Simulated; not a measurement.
# AlGaN2: a frozen normal mode, part 2 of 2

The task, for AlGaN2: freeze in mode 7 at growing amplitude.

DFT r2SCAN, scalar-relativistic, plane waves, PAW. The steps go on from the part before.

### 10 x = 0.150 Å

File input.yaml:

```yaml
crystal:
  lattice:
    - [3.14336409, 0.0, 0.0]
    - [-1.571682045, 2.7222331553, 0.0]
    - [0.0, 0.0, 5.0930501086]
  atoms:
    - { symbol: Al, position: [-0.0007893596, -0.0015787191, 0.9993125557] }
    - { symbol: Ga, position: [0.6618027035, 0.3236054071, 0.4973012059] }
    - { symbol: "N", position: [0.6648477649, 0.3296955299, 0.1122040996] }
    - { symbol: "N", position: [0.0275509098, 0.0551018195, 0.6275821488] }
basis:
  ecutwfc: 500
kpoints:
  mp_grid: { grid: [12, 12, 6] }
hamiltonian:
  xc: r2scan
scf:
  occupations: { method: gaussian, width: 0.05 }
output:
  forces: true
  stress: true
  eigenvalues: true
```

Run with:

```
> dft run input.yaml --threads 2 --pin off --max-ram 5120MiB --backend cpu --events-out ev --progress --plain --runs-dir out
```

The log of the run, cut to the lines that bear on the results:

```text
Warning: RAYON_NUM_THREADS=2 ignored (pool sized by the plan → 2); use --threads N
[...]
Pseudopotentials: kind: paw
Pseudopotential: Al, paw, valence charge 3, recommended cutoff 500 eV (meta_gga), Al.paw
Pseudopotential: Ga, paw, valence charge 13, recommended cutoff 500 eV (meta_gga), Ga.paw
Pseudopotential: N, paw, valence charge 5, recommended cutoff 500 eV (meta_gga), N.paw
Functional definition: r2SCAN
[...]
Crystal: 4 atoms, lattice volume = 43.581 Å³
Basis set: ecut = 500 eV, 1099 PW (Γ), exchange–correlation on 96×96×160 points (64 copies of the dense FFT grid, shifted against one another)
Bands: 17, of which v1, the nominal top of the filled ones, is band 13 counted from 1 (12 counted from 0)
Symmetry: 2 space group operations
Space group: Cm (ITA 8), of the structure as read, at distance tolerance 3.5e-5 Å
k-points: 242 of 864 (time reversal used)
[...]
SCF iter   8: F=-5104.659483 eV  HF=-5104.659483 eV  |F-HF|=5.08e-10  |Δ(HF+E_count)|=   2.24e-8  Δρ=3.52e-6  dr2=1.73e-9  dr2_τ=1.19e-10  ethr=3.85e-10  ⟨swp⟩=4.0  Hψ=13056  notcnv=0
[...]
SCF converged after 8 iterations
Free energy (F): -5104.659483 eV
[...]
E sigma→0 (E₀):  -5104.659483 eV
Fermi energy:    10.138334 eV
[...]
--- Forces (eV/Å), atoms counted from 1 ---
  atom   1  Al     0.00000000     0.14328595    -0.07046125
  atom   2  Ga     0.00000000     1.59087791    -0.37389156
  atom   3  N      0.00000000     0.14554466     0.00561409
  atom   4  N      0.00000000    -1.87972426     0.43883483
[...]
--- Stress (GPa, compression-positive) ---
        8.258762       0.000000       0.000000
        0.000000      -4.011436      -2.313616
        0.000000      -2.313636       0.581279
  P = ⅓ Tr σ = 1.6095 GPa (16.095 kbar)
--- Band table (eV; the first three rows and the last of 242) ---
  k-point 0: bands = ["-8.2190", "-6.8530", "-5.3232", "-5.2337", "-5.0046", "-4.9816", "-4.3012", "1.6097", "6.9661", "7.2556", "8.1224", "8.1768", "8.5778", "11.6988", "14.5806", "18.7809", "19.6440"]
[...]
```

Run time: 14 s. Hardware: 2 threads of Arm Neoverse V2, shared host; peak memory 0.61 GiB.

### 11 Point x = -0.075 Å

File input.yaml:

```yaml
crystal:
  lattice:
    - [3.14336409, 0.0, 0.0]
    - [-1.571682045, 2.7222331553, 0.0]
    - [0.0, 0.0, 5.0930501086]
  atoms:
    - { symbol: Al, position: [0.0003946798, 0.0007893596, 0.9993125557] }
    - { symbol: Ga, position: [0.6690986482, 0.3381972965, 0.4973012059] }
    - { symbol: "N", position: [0.6675761175, 0.3351522351, 0.1122040996] }
    - { symbol: "N", position: [-0.0137754549, -0.0275509098, 0.6275821488] }
basis:
  ecutwfc: 500
kpoints:
  mp_grid: { grid: [12, 12, 6] }
hamiltonian:
  xc: r2scan
scf:
  occupations: { method: gaussian, width: 0.05 }
output:
  forces: true
  stress: true
  eigenvalues: true
```

Run with:

```
> dft run input.yaml --threads 2 --pin off --max-ram 5120MiB --backend cpu --events-out ev --progress --plain --runs-dir out
```

The log of the run, cut to the lines that bear on the results:

```text
Warning: RAYON_NUM_THREADS=2 ignored (pool sized by the plan → 2); use --threads N
[...]
Pseudopotentials: kind: paw
Pseudopotential: Al, paw, valence charge 3, recommended cutoff 500 eV (meta_gga), Al.paw
Pseudopotential: Ga, paw, valence charge 13, recommended cutoff 500 eV (meta_gga), Ga.paw
Pseudopotential: N, paw, valence charge 5, recommended cutoff 500 eV (meta_gga), N.paw
Functional definition: r2SCAN
[...]
Crystal: 4 atoms, lattice volume = 43.581 Å³
Basis set: ecut = 500 eV, 1099 PW (Γ), exchange–correlation on 96×96×160 points (64 copies of the dense FFT grid, shifted against one another)
Bands: 17, of which v1, the nominal top of the filled ones, is band 13 counted from 1 (12 counted from 0)
Symmetry: 2 space group operations
Space group: Cm (ITA 8), of the structure as read, at distance tolerance 3.5e-5 Å
k-points: 242 of 864 (time reversal used)
[...]
SCF iter   8: F=-5104.779231 eV  HF=-5104.779231 eV  |F-HF|=5.47e-10  |Δ(HF+E_count)|=   2.28e-8  Δρ=3.72e-6  dr2=1.99e-9  dr2_τ=1.21e-10  ethr=3.85e-10  ⟨swp⟩=4.0  Hψ=13000  notcnv=0
[...]
SCF converged after 8 iterations
Free energy (F): -5104.779231 eV
[...]
E sigma→0 (E₀):  -5104.779231 eV
Fermi energy:    10.067352 eV
[...]
--- Forces (eV/Å), atoms counted from 1 ---
  atom   1  Al     0.00000000    -0.07181618    -0.01776164
  atom   2  Ga     0.00000000    -1.33159056    -0.12903049
  atom   3  N      0.00000000    -0.09146185     0.00024378
  atom   4  N      0.00000000     1.49487989     0.14663608
[...]
--- Stress (GPa, compression-positive) ---
       -3.073682       0.000000       0.000000
        0.000000       4.473774       2.363887
        0.000000       2.364033       0.236036
  P = ⅓ Tr σ = 0.5454 GPa (5.454 kbar)
--- Band table (eV; the first three rows and the last of 242) ---
  k-point 0: bands = ["-8.1808", "-6.8166", "-5.2778", "-5.2469", "-4.9741", "-4.9670", "-4.3218", "1.6088", "7.0692", "7.2098", "8.1263", "8.2858", "8.4279", "11.7068", "14.5712", "18.8433", "19.6042"]
[...]
```

Wall time 14 s (2 threads of Arm Neoverse V2, shared host); peak memory 0.61 GiB.

### 12 Point x = 0.263 Å

File input.yaml:

```yaml
crystal:
  lattice:
    - [3.14336409, 0.0, 0.0]
    - [-1.571682045, 2.7222331553, 0.0]
    - [0.0, 0.0, 5.0930501086]
  atoms:
    - { symbol: Al, position: [-0.0013813792, -0.0027627584, 0.9993125557] }
    - { symbol: Ga, position: [0.6581547312, 0.3163094624, 0.4973012059] }
    - { symbol: "N", position: [0.6634835887, 0.3269671773, 0.1122040996] }
    - { symbol: "N", position: [0.0482140921, 0.0964281842, 0.6275821488] }
basis:
  ecutwfc: 500
kpoints:
  mp_grid: { grid: [12, 12, 6] }
hamiltonian:
  xc: r2scan
scf:
  occupations: { method: gaussian, width: 0.05 }
output:
  forces: true
  stress: true
  eigenvalues: true
```

Run with:

```
> dft run input.yaml --threads 2 --pin off --max-ram 5120MiB --backend cpu --events-out ev --progress --plain --runs-dir out
```

The log of the run, cut to the lines that bear on the results:

```text
[...]
SCF converged after 8 iterations
Free energy (F): -5104.364473 eV
[...]
E sigma→0 (E₀):  -5104.364473 eV
Fermi energy:    10.205766 eV
[...]
--- Forces (eV/Å), atoms counted from 1 ---
  atom   1  Al     0.00000000     0.25920318    -0.20023790
  atom   2  Ga     0.00000000     2.09236278    -0.96944503
  atom   3  N      0.00000000     0.22665594     0.01618554
  atom   4  N      0.00000000    -2.57824401     1.15352209
[...]
--- Stress (GPa, compression-positive) ---
       15.768363       0.000000       0.000000
        0.000000      -4.703771      -2.468838
        0.000000      -2.468928       1.463102
  P = ⅓ Tr σ = 4.1759 GPa (41.759 kbar)
--- Band table (eV; the first three rows and the last of 242) ---
  k-point 0: bands = ["-8.3172", "-6.9328", "-5.3928", "-5.2399", "-5.0664", "-5.0308", "-4.2482", "1.6145", "6.7883", "7.2939", "8.0167", "8.2108", "8.7259", "11.6856", "14.6097", "18.6624", "19.7047"]
[...]
```

It took 16 s on 2 threads of Arm Neoverse V2, shared host; peak memory 0.61 GiB.

### 13 The scan collected

Collected from the runs (energy zero: the undisturbed cell):

| x (Å) | ΔE (meV/cell) | force along the mode (eV/Å) | pressure (GPa) | gap on the mesh (eV) |
| --- | --- | --- | --- | --- |
| -0.300 | 1388.6 | 11.497 | 11.6 | 2.91 |
| -0.225 | 694.3 | 7.235 | 5.9 | 3.03 |
| -0.150 | 275.8 | 4.081 | 2.4 | 3.15 |
| -0.075 | 61.9 | 1.738 | 0.5 | 3.28 |
| 0.000 | 0.0 | 0.000 | 0.0 | 3.39 |
| 0.075 | 50.3 | -1.273 | 0.4 | 3.26 |
| 0.150 | 181.6 | -2.174 | 1.6 | 3.12 |
| 0.225 | 368.8 | -2.771 | 3.2 | 3.00 |
| 0.263 | 476.7 | -2.970 | 4.2 | 2.96 |
| 0.300 | 590.8 | -3.110 | 5.1 | 2.92 |

### 14 What came out

What follows sums up all 2 parts.

```
                                          quantity     value
                   harmonic wavenumber of the mode  576 cm⁻¹
the same from the force at an amplitude of 0.075 Å  579 cm⁻¹
```

What this shows: No sampled point lies below the undisturbed cell. The gap on the mesh stays between 2.91 and 3.39 eV.
